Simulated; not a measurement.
# C₃H₁₂AlOP: reading failed and doubtful runs

3 inputs were typed for C₃H₁₂AlOP. Each is run as it stands; the log then has to tell whether the result can be used.

Method: the settings change from run to run; program: unnamed code, Gaussian basis.

1 further run of the same task is left out (it didn't finish). Runs told in other sessions of the task aren't counted.

## Step 1: The molecule

The geometry comes from an earlier relaxation with PBE0-D4 in a triple-zeta def2 set; it is a stationary point, not always the lowest conformer.

SMILES `C[O][Al-]([CH3])([CH3])[PH3+]`, 18 atoms, charge 0, spin multiplicity 1.

Atoms are counted from 1 here; the program's logs count them from 0.

Bond lengths: C1–O2 1.390 Å, C1–H7 1.100 Å, C1–H8 1.097 Å, C1–H9 1.099 Å, O2–Al3 1.723 Å, Al3–C4 1.965 Å, Al3–C5 1.958 Å, Al3–P6 2.617 Å, C4–H10 1.095 Å, C4–H11 1.095 Å, C4–H12 1.096 Å, C5–H13 1.094 Å, C5–H14 1.096 Å, C5–H15 1.095 Å, P6–H16 1.413 Å, P6–H17 1.411 Å, P6–H18 1.410 Å. Angles: O2–C1–H7 113.0°, O2–C1–H8 110.4°, O2–C1–H9 111.2°, H7–C1–H8 107.4°, H7–C1–H9 107.4°, H8–C1–H9 107.1°, C1–O2–Al3 131.2°, O2–Al3–C4 117.9°, O2–Al3–C5 114.7°, O2–Al3–P6 91.1°, C4–Al3–C5 122.5°, C4–Al3–P6 101.1°, C5–Al3–P6 99.5°, Al3–C4–H10 111.7°, Al3–C4–H11 113.2°, Al3–C4–H12 110.8°, H10–C4–H11 107.4°, H10–C4–H12 106.6° and more.

## Step 2: Input 1

Input file in.yaml:

```yaml
crystal:
  periodic: [false, false, false]
  atoms:
    - {symbol: C, position_ang: [-0.109720, -4.260397, -2.181630]}
    - {symbol: O, position_ang: [-1.141738, -1.857945, -1.927583]}
    - {symbol: Al, position_ang: [0.119490, 0.905205, -0.755855]}
    - {symbol: C, position_ang: [3.771820, 1.001573, -0.089349]}
    - {symbol: C, position_ang: [-1.843727, 3.948568, -1.517447]}
    - {symbol: P, position_ang: [-1.641901, -0.095591, 3.755474]}
    - {symbol: H, position_ang: [1.943789, -4.300581, -1.863786]}
    - {symbol: H, position_ang: [-0.455919, -4.998965, -4.087264]}
    - {symbol: H, position_ang: [-0.971420, -5.594971, -0.842713]}
    - {symbol: H, position_ang: [4.282047, 2.571410, 1.158573]}
    - {symbol: H, position_ang: [4.488628, -0.735489, 0.775219]}
    - {symbol: H, position_ang: [4.832036, 1.274191, -1.847220]}
    - {symbol: H, position_ang: [-3.877986, 3.579754, -1.520434]}
    - {symbol: H, position_ang: [-1.363562, 4.677438, -3.394814]}
    - {symbol: H, position_ang: [-1.478198, 5.479238, -0.173930]}
    - {symbol: H, position_ang: [-1.351822, 1.303208, 6.011465]}
    - {symbol: H, position_ang: [-0.984153, -2.484086, 4.741673]}
    - {symbol: H, position_ang: [-4.288532, -0.391203, 3.857883]}
basis:
  gaussian: {orbitals: 6-31G}
hamiltonian: {xc: {name: B3LYP5}}
output: {forces: true}
```

The run is started by

```sh
> dft run in.yaml --threads 4 --pin off --events-out ev --progress --plain --max-ram 11315MiB
```

Log, shortened:

```text
Functional definition: B3LYP5
  name "B3LYP5"
  cite "Stephens, Devlin, Chabalowski & Frisch, J. Phys. Chem. 98, 11623 (1994) doi:10.1021/j100096a001"
  cite "Becke, Phys. Rev. A 38, 3098 (1988) doi:10.1103/PhysRevA.38.3098"
  cite "Lee, Yang & Parr, Phys. Rev. B 37, 785 (1988) doi:10.1103/PhysRevB.37.785"
  cite "Vosko, Wilk & Nusair, Can. J. Phys. 58, 1200 (1980) doi:10.1139/p80-159"
[...]
1118 factors; integrals over basis functions are off by at most 2.3e-4 eV
[...]
mean field -21175.98640136 eV, -778.2031466510 hartree, gradient 2.0e-6 eV, S^2 0.000000; 10 other end points of the search recorded, 0 dependent functions left out
[...]
reference -21175.98710881 eV, -778.2031726493 hartree; 33, 33 occupied and 53, 53 virtual orbitals, 1118 factors
Total energy: -21175.98710881 eV, -778.2031726493 hartree
Atom 0 at    -0.109720    -4.260397    -2.181630 Å, force     0.436171    -1.099968    -0.131313 eV/Å
Atom 1 at    -1.141738    -1.857945    -1.927583 Å, force     1.134237    -1.051323     0.134164 eV/Å
Atom 2 at     0.119490     0.905205    -0.755855 Å, force    -0.136479    -0.588612    -0.443165 eV/Å
Atom 3 at     3.771820     1.001573    -0.089349 Å, force     2.595466     0.140304     0.401556 eV/Å
Atom 4 at    -1.843727     3.948568    -1.517447 Å, force    -1.339958     2.124488    -0.616453 eV/Å
Atom 5 at    -1.641901    -0.095591     3.755474 Å, force    -1.366074    -1.041512     2.668084 eV/Å
Atom 6 at     1.943789    -4.300581    -1.863786 Å, force    -2.876837     0.101214    -0.440880 eV/Å
Atom 7 at    -0.455919    -4.998965    -4.087264 Å, force     0.471688     1.127342     2.727729 eV/Å
Atom 8 at    -0.971420    -5.594971    -0.842713 Å, force     1.195705     1.948983    -1.883463 eV/Å
Atom 9 at     4.282047     2.571410     1.158573 Å, force    -0.675532    -2.195690    -1.731294 eV/Å
Atom 10 at     4.488628    -0.735489     0.775219 Å, force    -0.972718     2.433964    -1.196867 eV/Å
Atom 11 at     4.832036     1.274191    -1.847220 Å, force    -1.450655    -0.378233     2.448005 eV/Å
Atom 12 at    -3.877986     3.579754    -1.520434 Å, force     2.841103     0.554444     0.004690 eV/Å
Atom 13 at    -1.363562     4.677438    -3.394814 Å, force    -0.684081    -0.998179     2.618568 eV/Å
Atom 14 at    -1.478198     5.479238    -0.173930 Å, force    -0.539244    -2.118087    -1.886028 eV/Å
Atom 15 at    -1.351822     1.303208     6.011465 Å, force    -0.285068    -1.228017    -1.871718 eV/Å
Atom 16 at    -0.984153    -2.484086     4.741673 Å, force    -0.604436     2.039006    -0.783654 eV/Å
Atom 17 at    -4.288532    -0.391203     3.857883 Å, force     2.256714     0.229875    -0.017959 eV/Å
Dipole moment:     0.124990     0.225065     0.250704 e Å
```

Run time: 5.5 s. Hardware: 4 threads of Intel Xeon Platinum 8488C, shared host; peak memory 0.25 GiB.

Diagnosis: The run converged, but a converged run isn't a right one. The coordinates are in bohr but typed as ångström. The shortest distance is 2.07 Å (C5–H13), against 1.09 Å in the relaxed molecule. Its energy is no property of the relaxed molecule. Cure: take the coordinates from the file in ångström.

## Step 3: Input 2

Input file in.yaml:

```yaml
crystal:
  periodic: [false, false, false]
  atoms:
    - {symbol: C, position_ang: [-0.095544, -2.431182, -1.208844]}
    - {symbol: O, position_ang: [-0.712646, -1.027145, -1.142439]}
    - {symbol: Al, position_ang: [0.067675, 0.381230, -0.263576]}
    - {symbol: C, position_ang: [1.970531, 0.679971, -0.067361]}
    - {symbol: C, position_ang: [-1.231073, 2.167452, -0.793650]}
    - {symbol: P, position_ang: [-0.962342, -0.015529, 1.905462]}
    - {symbol: H, position_ang: [1.021097, -2.188507, -0.857792]}
    - {symbol: H, position_ang: [-0.205396, -2.876778, -2.257052]}
    - {symbol: H, position_ang: [-0.526405, -2.894139, -0.388588]}
    - {symbol: H, position_ang: [2.150795, 1.461009, 0.632398]}
    - {symbol: H, position_ang: [2.433832, -0.257636, 0.457698]}
    - {symbol: H, position_ang: [2.529444, 0.676753, -1.060032]}
    - {symbol: H, position_ang: [-1.983992, 1.860394, -0.640429]}
    - {symbol: H, position_ang: [-0.582140, 2.397073, -1.887729]}
    - {symbol: H, position_ang: [-0.807885, 2.792933, -0.044177]}
    - {symbol: H, position_ang: [-0.663736, 0.574935, 3.158386]}
    - {symbol: H, position_ang: [-0.588096, -1.288228, 2.619551]}
    - {symbol: H, position_ang: [-2.339728, -0.303866, 2.118298]}
basis:
  gaussian: {orbitals: def2-SVPD, final_grid: {core_spheres: 8, valence_spheres: 7, degree: 23}}
total_charge: -1
magnetization: {spin_polarized: true, initial_magnetization: 1}
hamiltonian: {xc: {name: CAM-B3LYP}}
relax: {f_tol: 0.001, max_steps: 3}
output: {forces: true}
```

The command is unchanged.

Log:

```text
Functional definition: CAM-B3LYP
  name "CAM-B3LYP"
  cite "Yanai, Tew & Handy, Chem. Phys. Lett. 393, 51 (2004) doi:10.1016/j.cplett.2004.06.011"
  cite "Iikura, Tsuneda, Yanai & Hirao, J. Chem. Phys. 115, 3540 (2001) doi:10.1063/1.1383587"
  cite "Becke, Phys. Rev. A 38, 3098 (1988) doi:10.1103/PhysRevA.38.3098"
  cite "Lee, Yang & Parr, Phys. Rev. B 37, 785 (1988) doi:10.1103/PhysRevB.37.785"
  cite "Vosko, Wilk & Nusair, Can. J. Phys. 58, 1200 (1980) doi:10.1139/p80-159"
  parameter alpha = 0.19
  parameter beta = 0.46
  parameter omega = 0.33/bohr
  parameter ac = 0.81
  # Exact exchange under (alpha + beta erf(omega r))/r, Becke's under what is left of 1/r.
  exchange = (1 - alpha - beta)*b88_x + beta*b88_x_sr(omega) + alpha*exact_x + beta*exact_x_lr(omega)
  correlation = (1 - ac)*vwn5_c + ac*lyp_c
1943 factors; their error is unknown
952 factors; integrals over basis functions are off by at most 4.5e-7 eV
mean field evaluation 1: about -21214.0916 eV, gradient 4.4e1 eV
mean field evaluation 2: about -21207.9220 eV, gradient 5.7e1 eV
mean field evaluation 4: about -21224.1003 eV, gradient 4.3e0 eV
mean field evaluation 8: about -21224.2536 eV, gradient 3.0e-1 eV
mean field evaluation 16: about -21224.3351 eV, gradient 4.8e-2 eV
mean field evaluation 32: about -21224.3811 eV, gradient 6.4e-6 eV
mean field -21224.38109923 eV, -779.9816189945 hartree, gradient 6.4e-6 eV, S^2 0.754257; 6 other end points of the search recorded, 0 dependent functions left out
the calculation of the forces begins
reference -21224.38128901 eV, -779.9816259687 hartree; 34, 33 occupied and 193, 194 virtual orbitals, 1943 factors
relax step   1: F+E_penalty+E_count = -21224.38109923 eV  Δ(F+E_penalty+E_count) = +0.000e0 eV  max|allowed force component| = 2.346e1 eV/Å  Δτ_max = 0.0000 Å  (156 SCF iters, accepted)
these checks for a lower state are left out or cut short: starts, cluster_reference, orbital_swaps, neighbouring_geometries, increment
1943 factors; their error is unknown
952 factors; integrals over basis functions are off by at most 4.6e-7 eV
mean field evaluation 64: about -21228.5369 eV, gradient 1.1e-5 eV
mean field -21228.53692532 eV, -780.1343427865 hartree, gradient 1.1e-5 eV, S^2 0.754210; 0 other end points of the search recorded, 0 dependent functions left out
the calculation of the forces begins
reference -21228.53711472 eV, -780.1343497469 hartree; 34, 33 occupied and 193, 194 virtual orbitals, 1943 factors
relax step   2: F+E_penalty+E_count = -21228.53692532 eV  Δ(F+E_penalty+E_count) = -4.156e0 eV  max|allowed force component| = 3.447e0 eV/Å  Δτ_max = 0.1990 Å  (70 SCF iters, accepted)
these checks for a lower state are left out or cut short: starts, cluster_reference, orbital_swaps, neighbouring_geometries, increment
1943 factors; their error is unknown
952 factors; integrals over basis functions are off by at most 4.5e-7 eV
mean field -21229.17579462 eV, -780.1578208001 hartree, gradient 2.1e-5 eV, S^2 0.755233; 0 other end points of the search recorded, 0 dependent functions left out
the calculation of the forces begins
reference -21229.17599158 eV, -780.1578280382 hartree; 34, 33 occupied and 193, 194 virtual orbitals, 1943 factors
relax step   3: F+E_penalty+E_count = -21229.17579462 eV  Δ(F+E_penalty+E_count) = -6.389e-1 eV  max|allowed force component| = 1.795e0 eV/Å  Δτ_max = 0.1998 Å  (49 SCF iters, accepted)
Error: geometry relaxation did not converge after 3 steps: max|allowed force component| = 1.79e0 eV/Å (threshold 1.0e-3). Raise `relax.max_steps` over both its present limit and 3, loosen `relax.f_tol`, or start from a geometry closer to equilibrium. Where this run's directory can be resumed (`checkpoint.write`), a resume goes on for up to `relax.max_steps` more
```

Run time: 52 s. Hardware: 4 threads of Intel Xeon Platinum 8488C, shared host; peak memory 1.9 GiB.

**Diagnosis.** The run did not converge. The relaxation is allowed too few steps for its threshold. The start was also shaken off the relaxed geometry, so there is far to go. It also asks for charge -1 and multiplicity 2, another species or state than the molecule above. Cure: raise relax.max_steps, and set charge and spin to those of the species named.

## Step 4: Input 3

Input file in.yaml:

```yaml
crystal:
  periodic: [false, false, false]
  atoms:
    - {symbol: C, position_ang: [-0.116950, -2.160937, -1.055981]}
    - {symbol: O, position_ang: [-0.766690, -0.886564, -1.116577]}
    - {symbol: Al, position_ang: [0.102209, 0.452535, -0.256153]}
    - {symbol: C, position_ang: [2.135785, 0.732900, 0.007502]}
    - {symbol: C, position_ang: [-0.939020, 2.240082, -0.864932]}
    - {symbol: P, position_ang: [-0.901205, -0.012823, 2.152118]}
    - {symbol: H, position_ang: [0.971102, -2.218246, -0.953163]}
    - {symbol: H, position_ang: [-0.327843, -2.660522, -2.186466]}
    - {symbol: H, position_ang: [-0.597206, -2.925503, -0.432555]}
    - {symbol: H, position_ang: [2.254415, 1.382122, 0.629681]}
    - {symbol: H, position_ang: [2.340046, -0.456466, 0.342002]}
    - {symbol: H, position_ang: [2.528091, 0.707179, -1.044469]}
    - {symbol: H, position_ang: [-2.106625, 1.909790, -0.812536]}
    - {symbol: H, position_ang: [-0.666366, 2.516090, -1.750170]}
    - {symbol: H, position_ang: [-0.841520, 2.850150, 0.073980]}
    - {symbol: H, position_ang: [-0.752869, 0.695989, 3.129778]}
    - {symbol: H, position_ang: [-0.464012, -1.307975, 2.430929]}
    - {symbol: H, position_ang: [-2.312255, -0.274190, 2.164476]}
basis:
  gaussian: {orbitals: pcseg-2}
hamiltonian: {xc: {name: CCSD(T)}, pseudopotentials: {relativity: none}}
```

Launched as before.

Log:

```text
Error: YAML parse error: error: line 24 column 19: hamiltonian.xc: no functional is named "CCSD(T)"; the names, which are not case-sensitive, are SVWN5, SPW92, PBE, PBE0, PBEsol, revPBE, revPBE0, RPBE, rPW86-PBE, HSE06, wPBEh, LC-wPBE, HISS, HF, BLYP, B3LYP, B3LYP5, BHLYP, CAM-B3LYP, r2SCAN, r2SCANh, r2SCAN0, r2SCAN50, B97, wB97, wB97X, wB97X-V, B97M-V, wB97M-V, B2PLYP, B2GP-PLYP, PBE0-DH, PBE-QIDH
  --> <input>:24:19
   |
22 | basis:
23 |   gaussian: {orbitals: pcseg-2}
24 | hamiltonian: {xc: {name: CCSD(T)}, pseudopotentials: {relativity: none}}
   |                   ^ hamiltonian.xc: no functional is named "CCSD(T)"; the names, which are not case-sensitive, are SVWN5, SPW92, PBE, PBE0, PBEsol, revPBE, revPBE0, RPBE, rPW86-PBE, HSE06, wPBEh, LC-wPBE, HISS, HF, BLYP, B3LYP, B3LYP5, BHLYP, CAM-B3LYP, r2SCAN, r2SCANh, r2SCAN0, r2SCAN50, B97, wB97, wB97X, wB97X-V, B97M-V, wB97M-V, B2PLYP, B2GP-PLYP, PBE0-DH, PBE-QIDH
```

Wall time 0.05 s (4 threads of Intel Xeon Platinum 8488C, shared host).

What is wrong: The program refused the input. The method's name isn't one that the program takes here. Its coordinates are also moved off the relaxed structure (shortest distance 0.91 Å, against 1.09 Å), and have to be restored too. Fix: set xc to hf, put the coupled-cluster method under correlation, and drop any dispersion key.

## Step 5: How the tries ended

| input | level | ended | cause | time |
| --- | --- | --- | --- | --- |
| 1 | B3LYP5/6-31G | converged | the coordinates are in bohr but typed as ångström | 5.5 s |
| 2 | CAM-B3LYP/def2-SVPD | not converged | the relaxation is allowed too few steps for its threshold | 52 s |
| 3 | CCSD(T)/pcseg-2 | refused | the method's name isn't one that the program takes here | 0.05 s |

In words: 1 converged, 1 not converged, 1 refused. A refusal costs next to no computing time. The dangerous case is the input that converges on a wrong geometry, charge, spin, basis or grid: often only a look at the input shows it.
